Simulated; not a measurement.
# InP: a line through a two-coordinate scan

Aim: follow the energy of InP (P6_3mc, No. 186; 4 atoms in the cell) along one coordinate, volume per atom at fixed shape, with the other held at shift of P3 along [0 0 1] = −0.10 Å.

Method: DFT PBE, scalar-relativistic, plane waves, PAW.

16 further runs of the same task are left out: 16 set aside as unsound or not needed.

**1. The starting structure**

The structure is hexagonal, space group P6_3mc (No. 186). The conventional cell has a = 4.208 Å, b = 4.208 Å, c = 6.902 Å, α = 90.00°, β = 90.00°, γ = 120.00°. Around In (site symmetry 3m) lie 4 P at 2.58 to 2.59 Å. P (site symmetry 3m) is surrounded by 4 In at 2.58 to 2.59 Å.

Structure file:

```
In P
1.0
     4.20767    0.00000    0.00000
    -2.10384    3.64395    0.00000
     0.00000    0.00000    6.90242
In P
2 2
Cartesian
  2.1038 1.2147 3.4519
  0.0000 2.4293 0.0007
  2.1038 1.2147 6.0389
  0.0000 2.4293 2.5877
```

It goes back to an entry of the Materials Project, which need not be the stable form.

This cell was relaxed beforehand with the same method: volume 26.46 Å³/atom, gap on the mesh 0.50 eV.

**2. The scan**

Atoms count from 1 in the order of the input.

The energy is mapped over a free internal coordinate and the cell.

First coordinate, shift of P3 along [0 0 1], its symmetry partners moved as symmetry demands (measured in the relaxed cell): 7 values from −0.15 Å. Second coordinate, volume per atom at fixed shape: 7 values from 22.75 to 30.16 Å³.

Nothing else is relaxed (all other coordinates fixed). Energies count from the relaxed crystal. Points are written as (first, second).

**3. The run at (−0.10 Å, 25.22 Å³)**

Input file input.yaml:

```yaml
crystal:
  lattice:
    - [4.141161695, 0.0, 0.0]
    - [-2.0705808475, 3.5863512291, 0.0]
    - [0.0, 0.0, 6.7933145336]
  atoms:
    - { symbol: In, position: [0.6666666667, 0.3333333333, 0.5000998319] }
    - { symbol: In, position: [0.3333333333, 0.6666666667, 9.98319e-05] }
    - { symbol: P, position: [0.6666666667, 0.3333333333, 0.8604134982] }
    - { symbol: P, position: [0.3333333333, 0.6666666667, 0.3604134982] }
basis:
  ecutwfc: 420
kpoints:
  mp_grid: { grid: [9, 9, 6] }
hamiltonian:
  xc: pbe
  pseudopotentials: { kind: paw, paw: { folder: soft_1 } }
scf:
  occupations: { method: gaussian, width: 0.05 }
output:
  forces: true
  stress: true
  eigenvalues: true
```

On the command line:

```
$ dft run input.yaml --threads 1 --pin off --max-ram 2048MiB --backend cpu --events-out ev --progress --plain --runs-dir out
```

Standard output, cut to the lines that bear on the results:

```text
Warning: RAYON_NUM_THREADS=1 ignored (pool sized by the plan → 1); use --threads N
[...]
Pseudopotentials: kind: paw
Pseudopotential: In, paw, valence charge 13, recommended cutoff 420 eV (normal), <dir>
Pseudopotential: P, paw, valence charge 5, recommended cutoff 420 eV (normal), <dir>
Functional definition: PBE
[...]
Crystal: 4 atoms, lattice volume = 100.892 Å³
Basis set: ecut = 420 eV, 1967 PW (Γ), exchange–correlation on 60×60×96 points (8 copies of the dense FFT grid, shifted against one another)
Bands: 22, of which v1, the nominal top of the filled ones, is band 18 counted from 1 (17 counted from 0)
Symmetry: 12 space group operations
Space group: P63mc (ITA 186), of the structure as read, at distance tolerance 4.7e-5 Å
k-points: 48 of 486 (time reversal used)
[...]
SCF iter   1: F=—  HF=-12708.465485 eV  |F-HF|=—  |Δ(HF+E_count)|=         —  Δρ=3.50e-2  dr2=1.81e0  ethr=3.10e-3  ⟨swp⟩=7.4  Hψ=5904  notcnv=0
[...]
SCF iter   8: F=-12707.998657 eV  HF=-12707.998657 eV  |F-HF|=1.12e-8  |Δ(HF+E_count)|=   4.19e-7  Δρ=2.27e-6  dr2=7.02e-9  ethr=2.78e-10  ⟨swp⟩=8.2  Hψ=5143  notcnv=0
[...]
SCF converged after 8 iterations
Free energy (F): -12707.998657 eV
[...]
E sigma→0 (E₀):  -12707.998657 eV
Fermi energy:    7.469908 eV
[...]
--- Forces (eV/Å), atoms counted from 1 ---
  atom   1  In     0.00000000     0.00000000    -0.93181835
  atom   2  In     0.00000000    -0.00000000    -0.93181835
  atom   3  P     -0.00000000     0.00000000     0.93181825
  atom   4  P      0.00000000    -0.00000000     0.93181825
[...]
--- Stress (GPa, compression-positive) ---
        1.550156       0.000000       0.000000
        0.000000       1.550156       0.000000
        0.000000       0.000000       6.966690
  P = ⅓ Tr σ = 3.3557 GPa (33.557 kbar)
--- Band table (eV; the first three rows and the last of 48) ---
  k-point 0: bands = ["-7.3440", "-7.2405", "-7.1726", "-7.1726", "-7.1442", "-7.1442", "-7.0617", "-7.0617", "-7.0293", "-7.0293", "-4.4995", "-2.6949", "0.9822", "6.0186", "6.0186", "6.7212", "7.1386", "7.1386", "7.7986", "8.4790", "10.9804", "10.9804"]
[...]
```

Run time: 18 s. Hardware: 1 thread of Arm Neoverse N1, shared host; peak memory 0.35 GiB.

That is 33 meV/atom from the zero.

**4. Grid point (−0.10 Å, 26.46 Å³)**

input.yaml, as its differences from that of step 3:

```diff
@@ -2,5 +2,5 @@
   lattice:
-    - [4.141161695, 0.0, 0.0]
-    - [-2.0705808475, 3.5863512291, 0.0]
-    - [0.0, 0.0, 6.7933145336]
+    - [4.2076724445, 0.0, 0.0]
+    - [-2.1038362222, 3.6439512277, 0.0]
+    - [0.0, 0.0, 6.9024212225]
   atoms:
```

On the command line:

```
$ dft run input.yaml --threads 1 --pin off --max-ram 2048MiB --backend cpu --events-out ev --progress --plain --runs-dir out
```

Standard output, cut to the lines that bear on the results:

```text
Warning: RAYON_NUM_THREADS=1 ignored (pool sized by the plan → 1); use --threads N
[...]
[... 4 set-up lines as earlier in the session ...]
[...]
Crystal: 4 atoms, lattice volume = 105.832 Å³
Basis set: ecut = 420 eV, 2057 PW (Γ), exchange–correlation on 60×60×96 points (8 copies of the dense FFT grid, shifted against one another)
Bands: 22, of which v1, the nominal top of the filled ones, is band 18 counted from 1 (17 counted from 0)
[... 2 set-up lines as earlier in the session ...]
k-points: 48 of 486 (time reversal used)
[...]
SCF iter   1: F=—  HF=-12708.485824 eV  |F-HF|=—  |Δ(HF+E_count)|=         —  Δρ=3.33e-2  dr2=1.73e0  ethr=3.10e-3  ⟨swp⟩=7.0  Hψ=5852  notcnv=0
[...]
SCF iter   8: F=-12708.050817 eV  HF=-12708.050817 eV  |F-HF|=2.00e-8  |Δ(HF+E_count)|=   5.70e-7  Δρ=2.71e-6  dr2=1.13e-8  ethr=2.78e-10  ⟨swp⟩=8.1  Hψ=5239  notcnv=0
[...]
SCF converged after 8 iterations
Free energy (F): -12708.050817 eV
[...]
E sigma→0 (E₀):  -12708.050817 eV
Fermi energy:    6.744600 eV
[...]
--- Forces (eV/Å), atoms counted from 1 ---
  atom   1  In     0.00000000    -0.00000000    -0.84258932
  atom   2  In    -0.00000000     0.00000000    -0.84258932
  atom   3  P      0.00000000    -0.00000000     0.84258980
  atom   4  P      0.00000000     0.00000000     0.84258980
[...]
--- Stress (GPa, compression-positive) ---
       -1.229205       0.000000      -0.000000
        0.000000      -1.229205       0.000000
       -0.000000       0.000000       2.962814
  P = ⅓ Tr σ = 0.1681 GPa (1.681 kbar)
--- Band table (eV; the first three rows and the last of 48) ---
[... band rows left out ...]
[...]
```

Run time: 20 s. Hardware: 1 thread of Arm Neoverse N1, shared host; peak memory 0.35 GiB.

Energy on the map's scale: 20 meV/atom.

**5. Grid point (−0.10 Å, 27.69 Å³)**

input.yaml, as its differences from that of step 4:

```diff
@@ -2,5 +2,5 @@
   lattice:
-    - [4.2076724445, 0.0, 0.0]
-    - [-2.1038362222, 3.6439512277, 0.0]
-    - [0.0, 0.0, 6.9024212225]
+    - [4.2721511538, 0.0, 0.0]
+    - [-2.1360755769, 3.699791428, 0.0]
+    - [0.0, 0.0, 7.0081944778]
   atoms:
```

On the command line:

```
$ dft run input.yaml --threads 1 --pin off --max-ram 2048MiB --backend cpu --events-out ev --progress --plain --runs-dir out
```

Standard output, cut to the lines that bear on the results:

```text
Warning: RAYON_NUM_THREADS=1 ignored (pool sized by the plan → 1); use --threads N
[...]
[... 4 set-up lines as earlier in the session ...]
[...]
Crystal: 4 atoms, lattice volume = 110.772 Å³
Basis set: ecut = 420 eV, 2177 PW (Γ), exchange–correlation on 60×60×96 points (8 copies of the dense FFT grid, shifted against one another)
Bands: 22, of which v1, the nominal top of the filled ones, is band 18 counted from 1 (17 counted from 0)
[... 1 set-up line as earlier in the session ...]
Space group: P63mc (ITA 186), of the structure as read, at distance tolerance 4.8e-5 Å
k-points: 48 of 486 (time reversal used)
[...]
SCF iter   1: F=—  HF=-12708.420395 eV  |F-HF|=—  |Δ(HF+E_count)|=         —  Δρ=3.17e-2  dr2=1.66e0  ethr=3.10e-3  ⟨swp⟩=6.9  Hψ=5628  notcnv=0
[...]
SCF iter   8: F=-12708.016667 eV  HF=-12708.016667 eV  |F-HF|=2.70e-8  |Δ(HF+E_count)|=   7.03e-7  Δρ=2.79e-6  dr2=1.38e-8  ethr=2.78e-10  ⟨swp⟩=8.1  Hψ=5548  notcnv=0
[...]
SCF converged after 8 iterations
Free energy (F): -12708.016667 eV
[...]
E sigma→0 (E₀):  -12708.016651 eV
Entropy (-TS):   -0.000032 eV (-0.008 meV/atom)
Fermi energy:    6.084869 eV
[...]
--- Forces (eV/Å), atoms counted from 1 ---
  atom   1  In     0.00000000     0.00000000    -0.76382728
  atom   2  In     0.00000000    -0.00000000    -0.76382728
  atom   3  P     -0.00000000     0.00000000     0.76382750
  atom   4  P      0.00000000    -0.00000000     0.76382750
[...]
--- Stress (GPa, compression-positive) ---
       -3.340264       0.000000       0.000000
       -0.000000      -3.340264      -0.000000
        0.000000       0.000000      -0.139152
  P = ⅓ Tr σ = -2.2732 GPa (-22.732 kbar)
--- Band table (eV; the first three rows and the last of 48) ---
[... band rows left out ...]
[...]
```

Run time: 20 s. Hardware: 1 thread of Arm Neoverse N1, shared host; peak memory 0.35 GiB.

That is 28 meV/atom from the zero.

**6. The run at (−0.10 Å, 28.93 Å³)**

input.yaml, as its differences from that of step 5:

```diff
@@ -2,5 +2,5 @@
   lattice:
-    - [4.2721511538, 0.0, 0.0]
-    - [-2.1360755769, 3.699791428, 0.0]
-    - [0.0, 0.0, 7.0081944778]
+    - [4.3346869681, 0.0, 0.0]
+    - [-2.167343484, 3.7539490318, 0.0]
+    - [0.0, 0.0, 7.1107805363]
   atoms:
```

On the command line:

```
$ dft run input.yaml --threads 1 --pin off --max-ram 2048MiB --backend cpu --events-out ev --progress --plain --runs-dir out
```

Standard output, cut to the lines that bear on the results:

```text
Warning: RAYON_NUM_THREADS=1 ignored (pool sized by the plan → 1); use --threads N
[...]
[... 4 set-up lines as earlier in the session ...]
[...]
Crystal: 4 atoms, lattice volume = 115.708 Å³
Basis set: ecut = 420 eV, 2273 PW (Γ), exchange–correlation on 60×60×96 points (8 copies of the dense FFT grid, shifted against one another)
Bands: 22, of which v1, the nominal top of the filled ones, is band 18 counted from 1 (17 counted from 0)
[... 1 set-up line as earlier in the session ...]
Space group: P63mc (ITA 186), of the structure as read, at distance tolerance 4.9e-5 Å
k-points: 48 of 486 (time reversal used)
[...]
SCF iter   1: F=—  HF=-12708.291217 eV  |F-HF|=—  |Δ(HF+E_count)|=         —  Δρ=3.02e-2  dr2=1.59e0  ethr=3.10e-3  ⟨swp⟩=6.8  Hψ=5586  notcnv=0
[...]
SCF iter   8: F=-12707.917178 eV  HF=-12707.917178 eV  |F-HF|=3.00e-8  |Δ(HF+E_count)|=   7.75e-7  Δρ=2.74e-6  dr2=1.43e-8  ethr=2.78e-10  ⟨swp⟩=8.2  Hψ=5428  notcnv=0
[...]
SCF converged after 8 iterations
Free energy (F): -12707.917178 eV
[...]
E sigma→0 (E₀):  -12707.917107 eV
Entropy (-TS):   -0.000144 eV (-0.036 meV/atom)
Fermi energy:    5.532887 eV
[...]
--- Forces (eV/Å), atoms counted from 1 ---
  atom   1  In     0.00000000    -0.00000000    -0.69214285
  atom   2  In    -0.00000000     0.00000000    -0.69214285
  atom   3  P      0.00000000    -0.00000000     0.69213903
  atom   4  P     -0.00000000     0.00000000     0.69213903
[...]
--- Stress (GPa, compression-positive) ---
       -4.909599       0.000000       0.000000
        0.000000      -4.909599       0.000000
        0.000000      -0.000000      -2.497687
  P = ⅓ Tr σ = -4.1056 GPa (-41.056 kbar)
--- Band table (eV; the first three rows and the last of 48) ---
[... band rows left out ...]
[...]
```

It took 22 s on 1 thread of Arm Neoverse N1, shared host; peak memory 0.35 GiB.

That is 53 meV/atom from the zero.

**7. The run at (−0.10 Å, 30.16 Å³)**

input.yaml, as its differences from that of step 6:

```diff
@@ -2,5 +2,5 @@
   lattice:
-    - [4.3346869681, 0.0, 0.0]
-    - [-2.167343484, 3.7539490318, 0.0]
-    - [0.0, 0.0, 7.1107805363]
+    - [4.39551723, 0.0, 0.0]
+    - [-2.197758615, 3.806629584, 0.0]
+    - [0.0, 0.0, 7.2105687438]
   atoms:
```

On the command line:

```
$ dft run input.yaml --threads 1 --pin off --max-ram 2048MiB --backend cpu --events-out ev --progress --plain --runs-dir out
```

Standard output, cut to the lines that bear on the results:

```text
Warning: RAYON_NUM_THREADS=1 ignored (pool sized by the plan → 1); use --threads N
[...]
[... 4 set-up lines as earlier in the session ...]
[...]
Crystal: 4 atoms, lattice volume = 120.648 Å³
Basis set: ecut = 420 eV, 2347 PW (Γ), exchange–correlation on 60×60×100 points (8 copies of the dense FFT grid, shifted against one another)
Bands: 22, of which v1, the nominal top of the filled ones, is band 18 counted from 1 (17 counted from 0)
[... 2 set-up lines as earlier in the session ...]
k-points: 48 of 486 (time reversal used)
[...]
SCF iter   1: F=—  HF=-12708.114752 eV  |F-HF|=—  |Δ(HF+E_count)|=         —  Δρ=2.87e-2  dr2=1.53e0  ethr=3.10e-3  ⟨swp⟩=6.7  Hψ=5553  notcnv=0
[...]
SCF iter   8: F=-12707.767775 eV  HF=-12707.767775 eV  |F-HF|=3.35e-8  |Δ(HF+E_count)|=   8.17e-7  Δρ=2.62e-6  dr2=1.45e-8  ethr=2.78e-10  ⟨swp⟩=8.0  Hψ=5313  notcnv=0
[...]
SCF converged after 8 iterations
Free energy (F): -12707.767775 eV
[...]
E sigma→0 (E₀):  -12707.767699 eV
Entropy (-TS):   -0.000152 eV (-0.038 meV/atom)
Fermi energy:    5.090625 eV
[...]
--- Forces (eV/Å), atoms counted from 1 ---
  atom   1  In     0.00000000     0.00000000    -0.63002975
  atom   2  In     0.00000000    -0.00000000    -0.63002975
  atom   3  P      0.00000000     0.00000000     0.63002602
  atom   4  P      0.00000000    -0.00000000     0.63002602
[...]
--- Stress (GPa, compression-positive) ---
       -6.102802       0.000000       0.000000
        0.000000      -6.102802       0.000000
        0.000000       0.000000      -4.350884
  P = ⅓ Tr σ = -5.5188 GPa (-55.188 kbar)
--- Band table (eV; the first three rows and the last of 48) ---
[... band rows left out ...]
[...]
```

Run time: 24 s. Hardware: 1 thread of Arm Neoverse N1, shared host; peak memory 0.36 GiB.

That is 91 meV/atom from the zero.

**8. Results**

| volume per atom at fixed shape (Å³) | step | energy (meV/atom) | slope (meV/atom per Å³) | pressure (GPa) | band gap on the k-mesh (eV) | largest force on an atom (eV/Å) |
| --- | --- | --- | --- | --- | --- | --- |
| 22.75 | – | 152 | −81 | 12.9 | 1.25 | 1.15 |
| 23.99 | – | 74 | −47 | 7.5 | 0.95 | 1.03 |
| 25.22 | 3 | 33 | −21 | 3.4 | 0.66 | 0.93 |
| 26.46 | 4 | 20 | −1 | 0.2 | 0.39 | 0.84 |
| 27.69 | 5 | 28 | 14 | −2.3 | 0.13 | 0.76 |
| 28.93 | 6 | 53 | 26 | −4.1 | 0.00 | 0.69 |
| 30.16 | 7 | 91 | 34 | −5.5 | 0.00 | 0.63 |

Energies count from the relaxed crystal. Rows without a step come from runs not printed here or follow by symmetry. Slopes come from the forces (and the stress, where the cell changes), not from differences of energies.

**Reading.** The lowest point of the line is at 26.46 Å³, 20 meV/atom from the zero. A fit to energies and slopes at the lowest point and its two neighbours puts the minimum at 26.532 Å³, with a curvature of about 14 meV/atom per (Å³)². V·d²E/dV² there is about 59 GPa, a bulk modulus under this line's constraint. The well is lopsided: two grid steps out, the energy rises by 54 meV/atom towards smaller values and 33 meV/atom towards larger ones. The highest point computed, at 22.75 Å³, lies 132 meV/atom above the lowest. The gap on the mesh reads zero on part of the line; semilocal functionals close small gaps early. This is one cut through a surface in two coordinates; the map's lowest point lies off it. The gap on the mesh closes on part of the grid.
